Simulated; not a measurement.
# BaAlSiH: a one-atom displacement scan

The task, for BaAlSiH: measure how stiffly atom 1 (Ba) is held.

Computed with an electronic-structure code (DFT PBE, scalar-relativistic, plane waves, PAW, unless a step's input says otherwise).

1 further run of the same task is left out (it didn't finish).

### 1 The system as given

The structure is trigonal, space group P3m1 (No. 156). The conventional cell has a = 4.334 Å, b = 4.334 Å, c = 5.263 Å, α = 90.00°, β = 90.00°, γ = 120.00°. Ba (site symmetry 3m) is surrounded by 3 H at 2.60 Å. Around Al (site symmetry 3m) lie 1 H at 1.74 Å. Si (site symmetry 3m) is surrounded by 3 Al at 2.54 Å. H (site symmetry 3m) has 1 Al at 1.74 Å as nearest neighbours.

As a file:

```xyz
4
Lattice="4.3342 0.0000 0.0000 -2.1671 3.7536 0.0000 0.0000 0.0000 5.2626" Properties=species:S:1:pos:R:3 pbc="T T T"
Ba    4.3342    0.0000    0.0023
Al    2.1671    1.2512    2.4484
Si    0.0000    2.5024    2.8539
H     2.1671    1.2512    0.7100
```

It goes back to an entry of the Materials Project, which need not be the stable form.

No relaxation comes first: the listed cell is the starting point.

### 2 The reference cell

Reference values: F = -7140.5409 eV; pressure -0.40 GPa; largest force 0.064 eV/Å; gap on the mesh 0.75 eV. It was computed beforehand with the settings of the runs below.

### 3 Next: a one-atom displacement scan

Atom 1 (Ba) is moved by x along the Cartesian unit vector (-0.624, -0.360, -0.694); the cell and all other atoms stay fixed. Forces below are components along that vector, summed over the moved atoms. In a periodic cell its images move with it.

### 4 At x = -0.100 Å

Input file input.yaml:

```yaml
crystal:
  lattice:
    - [4.3342275204, 0.0, 0.0]
    - [-2.1671137602, 3.7535511384, 0.0]
    - [0.0, 0.0, 5.262552]
  atoms:
    - { symbol: Ba, position: [1.0191856135, 0.0095928067, 0.0136202289] }
    - { symbol: Al, position: [0.6666666667, 0.3333333333, 0.465248] }
    - { symbol: Si, position: [0.3333333333, 0.6666666667, 0.542307] }
    - { symbol: H, position: [0.6666666667, 0.3333333333, 0.13491] }
basis:
  ecutwfc: 420
kpoints:
  mp_grid: { grid: [9, 9, 6] }
hamiltonian:
  xc: pbe
scf:
  occupations: { method: gaussian, width: 0.05 }
output:
  forces: true
  stress: true
  eigenvalues: true
```

The run is started by

```console
$ dft run input.yaml --threads 2 --pin off --max-ram 2560MiB --backend cpu --events-out ev --progress --plain --runs-dir out
```

Standard output, cut to the lines that bear on the results:

```text
Warning: RAYON_NUM_THREADS=2 ignored (pool sized by the plan → 2); use --threads N
[...]
Pseudopotentials: kind: paw
Pseudopotential: Ba, paw, valence charge 10, recommended cutoff 420 eV (normal), Ba.paw
Pseudopotential: Al, paw, valence charge 3, recommended cutoff 420 eV (normal), Al.paw
Pseudopotential: Si, paw, valence charge 4, recommended cutoff 420 eV (normal), Si.paw
Pseudopotential: H, paw, valence charge 1, recommended cutoff 420 eV (normal), H.paw
Functional definition: PBE
[...]
Crystal: 4 atoms, lattice volume = 85.615 Å³
Basis set: ecut = 420 eV, 1691 PW (Γ), exchange–correlation on 60×60×72 points (8 copies of the dense FFT grid, shifted against one another)
Bands: 13, of which v1, the nominal top of the filled ones, is band 9 counted from 1 (8 counted from 0)
Symmetry: 2 space group operations
Space group: Cm (ITA 8), of the structure as read, at distance tolerance 4.4e-5 Å
k-points: 140 of 486 (time reversal used)
[...]
SCF iter   1: F=—  HF=-7140.525545 eV  |F-HF|=—  |Δ(HF+E_count)|=         —  Δρ=2.32e-3  dr2=5.67e-3  ethr=1.77e-3  ⟨swp⟩=7.2  Hψ=13812  notcnv=0
[...]
SCF iter   6: F=-7140.524778 eV  HF=-7140.524778 eV  |F-HF|=3.62e-9  |Δ(HF+E_count)|=   1.95e-7  Δρ=3.51e-6  dr2=1.93e-8  ethr=5.56e-10  ⟨swp⟩=5.9  Hψ=9770  notcnv=0
[...]
SCF converged after 6 iterations
Free energy (F): -7140.524778 eV
[...]
E sigma→0 (E₀):  -7140.524778 eV
Fermi energy:    7.145021 eV
[...]
--- Forces (eV/Å), atoms counted from 1 ---
  atom   1  Ba    -0.23519843    -0.13579188    -0.21593081
  atom   2  Al     0.08023930     0.04632618     0.16146742
  atom   3  Si     0.04378266     0.02527793     0.10190848
  atom   4  H      0.11117195     0.06418516    -0.04738667
[...]
--- Stress (GPa, compression-positive) ---
       -0.063294       0.392366       0.173061
        0.392366      -0.516359       0.099917
        0.173060       0.099916      -0.357181
  P = ⅓ Tr σ = -0.3123 GPa (-3.123 kbar)
--- Band table (eV; the first three rows and the last of 140) ---
  k-point 0: bands = ["-20.4353", "-5.8158", "-5.4645", "-5.4546", "-1.8530", "2.6671", "6.1483", "6.3811", "6.3841", "8.1136", "9.8208", "9.9312", "10.9318"]
[...]
```

Wall time 18 s (2 threads of Arm Neoverse N1, shared host); peak memory 0.55 GiB.

### 5 x = 0.080 Å

Changes to input.yaml since step 4:

```diff
@@ -6,3 +6,3 @@
   atoms:
-    - { symbol: Ba, position: [1.0191856135, 0.0095928067, 0.0136202289] }
+    - { symbol: Ba, position: [0.9846515092, -0.0076742454, -0.0101113831] }
     - { symbol: Al, position: [0.6666666667, 0.3333333333, 0.465248] }
```

The run is started by

```console
$ dft run input.yaml --threads 2 --pin off --max-ram 2560MiB --backend cpu --events-out ev --progress --plain --runs-dir out
```

Standard output, cut to the lines that bear on the results:

```text
[...]
SCF converged after 6 iterations
Free energy (F): -7140.529248 eV
[...]
E sigma→0 (E₀):  -7140.529248 eV
Fermi energy:    7.115924 eV
[...]
--- Forces (eV/Å), atoms counted from 1 ---
  atom   1  Ba     0.16123597     0.09308963     0.20082010
  atom   2  Al    -0.05161713    -0.02980117    -0.13614609
  atom   3  Si    -0.04419869    -0.02551813    -0.00258567
  atom   4  H     -0.06541837    -0.03776931    -0.06209830
[...]
--- Stress (GPa, compression-positive) ---
       -0.416498      -0.217114       0.023506
       -0.217114      -0.165796       0.013571
        0.023505       0.013571      -0.410866
  P = ⅓ Tr σ = -0.3311 GPa (-3.311 kbar)
--- Band table (eV; the first three rows and the last of 140) ---
  k-point 0: bands = ["-20.4256", "-5.8121", "-5.4487", "-5.4448", "-1.8635", "2.8283", "6.0025", "6.3654", "6.3674", "8.1729", "9.8740", "9.9683", "10.9127"]
[...]
```

Run time: 18 s. Hardware: 2 threads of Arm Neoverse N1, shared host; peak memory 0.55 GiB.

### 6 At x = -0.060 Å

Changes to input.yaml since step 5:

```diff
@@ -6,3 +6,3 @@
   atoms:
-    - { symbol: Ba, position: [0.9846515092, -0.0076742454, -0.0101113831] }
+    - { symbol: Ba, position: [1.0115113681, 0.005755684, 0.0083465373] }
     - { symbol: Al, position: [0.6666666667, 0.3333333333, 0.465248] }
```

The run is started by

```console
$ dft run input.yaml --threads 2 --pin off --max-ram 2560MiB --backend cpu --events-out ev --progress --plain --runs-dir out
```

Standard output, cut to the lines that bear on the results:

```text
[...]
SCF converged after 6 iterations
Free energy (F): -7140.535560 eV
[...]
E sigma→0 (E₀):  -7140.535560 eV
Fermi energy:    7.140239 eV
[...]
--- Forces (eV/Å), atoms counted from 1 ---
  atom   1  Ba    -0.13554099    -0.07825463    -0.11876445
  atom   2  Al     0.04580885     0.02644775     0.09676571
  atom   3  Si     0.02738523     0.01581087     0.07842873
  atom   4  H      0.06234407     0.03599436    -0.05637724
[...]
--- Stress (GPa, compression-positive) ---
       -0.214840       0.218666       0.077345
        0.218666      -0.467333       0.044655
        0.077344       0.044655      -0.430481
  P = ⅓ Tr σ = -0.3709 GPa (-3.709 kbar)
--- Band table (eV; the first three rows and the last of 140) ---
  k-point 0: bands = ["-20.4346", "-5.8142", "-5.4596", "-5.4544", "-1.8563", "2.7036", "6.1167", "6.3809", "6.3820", "8.1313", "9.8622", "9.9308", "10.9500"]
[...]
```

Wall time 18 s (2 threads of Arm Neoverse N1, shared host); peak memory 0.55 GiB.

### 7 At x = 0.040 Å

Changes to input.yaml since step 6:

```diff
@@ -6,3 +6,3 @@
   atoms:
-    - { symbol: Ba, position: [1.0115113681, 0.005755684, 0.0083465373] }
+    - { symbol: Ba, position: [0.9923257546, -0.0038371227, -0.0048376916] }
     - { symbol: Al, position: [0.6666666667, 0.3333333333, 0.465248] }
@@ -22 +22,5 @@
   eigenvalues: true
+  write_density: true
+  write_potential: true
+  elf: true
+  volumetric_format: npy
```

The run is started by

```console
$ dft run input.yaml --threads 2 --pin off --max-ram 2560MiB --backend cpu --events-out ev --progress --plain --runs-dir out
```

Standard output, cut to the lines that bear on the results:

```text
[...]
SCF converged after 6 iterations
Free energy (F): -7140.537657 eV
[...]
E sigma→0 (E₀):  -7140.537657 eV
Fermi energy:    7.128968 eV
[...]
--- Forces (eV/Å), atoms counted from 1 ---
  atom   1  Ba     0.08289467     0.04785926     0.11153156
  atom   2  Al    -0.02705615    -0.01562087    -0.06797318
  atom   3  Si    -0.02079551    -0.01200629     0.02073252
  atom   4  H     -0.03504196    -0.02023149    -0.06429767
[...]
--- Stress (GPa, compression-positive) ---
       -0.408284      -0.118946      -0.006637
       -0.118946      -0.270937      -0.003832
       -0.006638      -0.003832      -0.461202
  P = ⅓ Tr σ = -0.3801 GPa (-3.801 kbar)
--- Band table (eV; the first three rows and the last of 140) ---
  k-point 0: bands = ["-20.4292", "-5.8122", "-5.4511", "-5.4488", "-1.8621", "2.7934", "6.0355", "6.3722", "6.3727", "8.1644", "9.8982", "9.9457", "10.9385"]
[...]
```

Run time: 23 s. Hardware: 2 threads of Arm Neoverse N1, shared host; peak memory 0.54 GiB.

The maps below are laid out on this run's own conventional cell (a, b, c = 7.507, 4.334, 5.263 Å).

Density in a lattice plane of the grid's cell (edges 7.51 and 5.26 Å, at 0.500 of the third edge), which holds Ba and Al and Si and H.

Values in e/Å³, 8 rows by 12 columns:
```
0.06 0.32 1.58 0.33 0.17 0.91 1.35 1.01 0.17 0.04 0.04 0.04
0.10 0.25 0.54 0.25 0.09 0.13 0.22 0.14 0.08 0.10 0.11 0.10
0.23 0.18 0.11 0.15 0.10 0.05 0.04 0.05 0.12 0.27 0.33 0.30
0.37 0.19 0.07 0.13 0.13 0.05 0.03 0.06 0.19 0.33 0.10 0.41
0.28 0.19 0.14 0.16 0.10 0.05 0.04 0.06 0.17 0.35 0.24 0.40
0.12 0.08 0.07 0.07 0.07 0.15 0.27 0.17 0.12 0.22 0.29 0.22
0.05 0.05 0.05 0.05 0.15 0.99 1.34 1.09 0.21 0.08 0.09 0.07
0.04 0.11 0.20 0.12 0.29 1.36 0.20 1.33 0.35 0.04 0.03 0.03
```
Columns run along the first of these edges and rows up along the second, over one cell in 12 and 8 even steps from the bottom left corner. Atoms in the plane (fractional): Ba at (0.50, 0.00), Al at (0.17, 0.53), Si at (0.83, 0.46), H at (0.17, 0.87).

ELF in the same plane.

Values, 8 rows by 12 columns:
```
0.14 0.96 1.00 0.88 0.18 0.85 0.79 0.87 0.35 0.07 0.19 0.10
0.30 0.74 0.98 0.75 0.10 0.19 0.46 0.23 0.12 0.51 0.68 0.55
0.77 0.32 0.09 0.19 0.27 0.09 0.04 0.11 0.52 0.75 0.72 0.80
0.91 0.47 0.23 0.15 0.43 0.15 0.06 0.19 0.59 0.47 0.32 0.68
0.86 0.71 0.29 0.49 0.32 0.07 0.03 0.09 0.54 0.62 0.42 0.74
0.64 0.36 0.28 0.23 0.07 0.23 0.52 0.26 0.21 0.79 0.89 0.84
0.14 0.08 0.13 0.06 0.26 0.86 0.73 0.86 0.33 0.30 0.71 0.49
0.05 0.57 0.95 0.41 0.47 0.77 0.04 0.68 0.64 0.05 0.12 0.06
```
Columns run along the first of these edges and rows up along the second, over one cell in 12 and 8 even steps from the bottom left corner. Atoms in the plane (fractional): Ba at (0.50, 0.00), Al at (0.17, 0.53), Si at (0.83, 0.46), H at (0.17, 0.87).

Both are smooth fields of the valence electrons: close to the nuclei they are not physical.

The highest ELF values outside the cores: 1.00 at H; 0.92 on the Al–Si line, 1.1 Å from Al; 0.89 beside Si, off the lines to its neighbours, 1.2 Å from Si.

### 8 At x = -0.020 Å

Changes to input.yaml since step 7:

```diff
@@ -6,3 +6,3 @@
   atoms:
-    - { symbol: Ba, position: [0.9923257546, -0.0038371227, -0.0048376916] }
+    - { symbol: Ba, position: [1.0038371227, 0.0019185613, 0.0030728458] }
     - { symbol: Al, position: [0.6666666667, 0.3333333333, 0.465248] }
@@ -22,5 +22 @@
   eigenvalues: true
-  write_density: true
-  write_potential: true
-  elf: true
-  volumetric_format: npy
```

The run is started by

```console
$ dft run input.yaml --threads 2 --pin off --max-ram 2560MiB --backend cpu --events-out ev --progress --plain --runs-dir out
```

Standard output, cut to the lines that bear on the results:

```text
Warning: RAYON_NUM_THREADS=2 ignored (pool sized by the plan → 2); use --threads N
[...]
[... 6 set-up lines as earlier in the session ...]
[...]
Crystal: 4 atoms, lattice volume = 85.615 Å³
Basis set: ecut = 420 eV, 1691 PW (Γ), exchange–correlation on 60×60×72 points (8 copies of the dense FFT grid, shifted against one another)
Bands: 13, of which v1, the nominal top of the filled ones, is band 9 counted from 1 (8 counted from 0)
[... 2 set-up lines as earlier in the session ...]
[...]
SCF iter   6: F=-7140.540507 eV  HF=-7140.540507 eV  |F-HF|=2.35e-9  |Δ(HF+E_count)|=   1.70e-7  Δρ=2.94e-6  dr2=1.12e-8  ethr=5.56e-10  ⟨swp⟩=5.2  Hψ=9476  notcnv=0
[...]
SCF converged after 6 iterations
Free energy (F): -7140.540507 eV
[...]
E sigma→0 (E₀):  -7140.540507 eV
Fermi energy:    7.141548 eV
[...]
--- Forces (eV/Å), atoms counted from 1 ---
  atom   1  Ba    -0.04353264    -0.02513358    -0.02490704
  atom   2  Al     0.01454042     0.00839492     0.03160281
  atom   3  Si     0.00957601     0.00552871     0.05529808
  atom   4  H      0.01941516     0.01120935    -0.06196267
[...]
--- Stress (GPa, compression-positive) ---
       -0.322973       0.067436       0.016872
        0.067436      -0.400841       0.009741
        0.016871       0.009740      -0.469201
  P = ⅓ Tr σ = -0.3977 GPa (-3.977 kbar)
--- Band table (eV; the first three rows and the last of 140) ---
  k-point 0: bands = ["-20.4331", "-5.8131", "-5.4551", "-5.4536", "-1.8590", "2.7399", "6.0845", "6.3788", "6.3790", "8.1465", "9.8995", "9.9229", "10.9643"]
[...]
```

Run time: 18 s. Hardware: 2 threads of Arm Neoverse N1, shared host; peak memory 0.55 GiB.

### 9 Point x = 0.100 Å

Changes to input.yaml since step 8:

```diff
@@ -6,3 +6,3 @@
   atoms:
-    - { symbol: Ba, position: [1.0038371227, 0.0019185613, 0.0030728458] }
+    - { symbol: Ba, position: [0.9808143865, -0.0095928067, -0.0127482289] }
     - { symbol: Al, position: [0.6666666667, 0.3333333333, 0.465248] }
```

The run is started by

```console
$ dft run input.yaml --threads 2 --pin off --max-ram 2560MiB --backend cpu --events-out ev --progress --plain --runs-dir out
```

Standard output, cut to the lines that bear on the results:

```text
Warning: RAYON_NUM_THREADS=2 ignored (pool sized by the plan → 2); use --threads N
[...]
[... 6 set-up lines as earlier in the session ...]
[...]
Crystal: 4 atoms, lattice volume = 85.615 Å³
Basis set: ecut = 420 eV, 1691 PW (Γ), exchange–correlation on 60×60×72 points (8 copies of the dense FFT grid, shifted against one another)
Bands: 13, of which v1, the nominal top of the filled ones, is band 9 counted from 1 (8 counted from 0)
[... 2 set-up lines as earlier in the session ...]
[...]
SCF iter   6: F=-7140.523155 eV  HF=-7140.523155 eV  |F-HF|=1.94e-9  |Δ(HF+E_count)|=   1.79e-7  Δρ=2.78e-6  dr2=1.03e-8  ethr=5.56e-10  ⟨swp⟩=5.2  Hψ=9443  notcnv=0
[...]
SCF converged after 6 iterations
Free energy (F): -7140.523155 eV
[...]
E sigma→0 (E₀):  -7140.523155 eV
Fermi energy:    7.108998 eV
[...]
--- Forces (eV/Å), atoms counted from 1 ---
  atom   1  Ba     0.19907021     0.11493324     0.24525450
  atom   2  Al    -0.06303168    -0.03639135    -0.17089629
  atom   3  Si    -0.05704227    -0.03293337    -0.01441704
  atom   4  H     -0.07899419    -0.04560732    -0.05994935
[...]
--- Stress (GPa, compression-positive) ---
       -0.406596      -0.258543       0.052651
       -0.258543      -0.108057       0.030398
        0.052650       0.030397      -0.371909
  P = ⅓ Tr σ = -0.2955 GPa (-2.955 kbar)
--- Band table (eV; the first three rows and the last of 140) ---
  k-point 0: bands = ["-20.4236", "-5.8123", "-5.4473", "-5.4428", "-1.8640", "2.8456", "5.9859", "6.3614", "6.3644", "8.1761", "9.8599", "9.9767", "10.9024"]
[...]
```

Run time: 18 s. Hardware: 2 threads of Arm Neoverse N1, shared host; peak memory 0.55 GiB.

### 10 x = -0.080 Å

Changes to input.yaml since step 9:

```diff
@@ -6,3 +6,3 @@
   atoms:
-    - { symbol: Ba, position: [0.9808143865, -0.0095928067, -0.0127482289] }
+    - { symbol: Ba, position: [1.0153484908, 0.0076742454, 0.0109833831] }
     - { symbol: Al, position: [0.6666666667, 0.3333333333, 0.465248] }
```

The run is started by

```console
$ dft run input.yaml --threads 2 --pin off --max-ram 2560MiB --backend cpu --events-out ev --progress --plain --runs-dir out
```

Standard output, cut to the lines that bear on the results:

```text
Warning: RAYON_NUM_THREADS=2 ignored (pool sized by the plan → 2); use --threads N
[...]
[... 6 set-up lines as earlier in the session ...]
[...]
Crystal: 4 atoms, lattice volume = 85.615 Å³
Basis set: ecut = 420 eV, 1691 PW (Γ), exchange–correlation on 60×60×72 points (8 copies of the dense FFT grid, shifted against one another)
Bands: 13, of which v1, the nominal top of the filled ones, is band 9 counted from 1 (8 counted from 0)
[... 2 set-up lines as earlier in the session ...]
[...]
SCF iter   6: F=-7140.530920 eV  HF=-7140.530920 eV  |F-HF|=4.17e-9  |Δ(HF+E_count)|=   1.87e-7  Δρ=3.39e-6  dr2=1.79e-8  ethr=5.56e-10  ⟨swp⟩=5.7  Hψ=9671  notcnv=0
[...]
SCF converged after 6 iterations
Free energy (F): -7140.530920 eV
[...]
E sigma→0 (E₀):  -7140.530920 eV
Fermi energy:    7.140329 eV
[...]
--- Forces (eV/Å), atoms counted from 1 ---
  atom   1  Ba    -0.18433298    -0.10642470    -0.16688487
  atom   2  Al     0.06260951     0.03614762     0.12914601
  atom   3  Si     0.03573269     0.02063028     0.09011234
  atom   4  H      0.08598708     0.04964466    -0.05231722
[...]
--- Stress (GPa, compression-positive) ---
       -0.144629       0.302654       0.120823
        0.302654      -0.494103       0.069757
        0.120822       0.069757      -0.398125
  P = ⅓ Tr σ = -0.3456 GPa (-3.456 kbar)
--- Band table (eV; the first three rows and the last of 140) ---
  k-point 0: bands = ["-20.4351", "-5.8150", "-5.4620", "-5.4546", "-1.8547", "2.6854", "6.1326", "6.3812", "6.3832", "8.1228", "9.8419", "9.9319", "10.9413"]
[...]
```

Run time: 18 s. Hardware: 2 threads of Arm Neoverse N1, shared host; peak memory 0.55 GiB.

(Continued in part 2 of 2.)
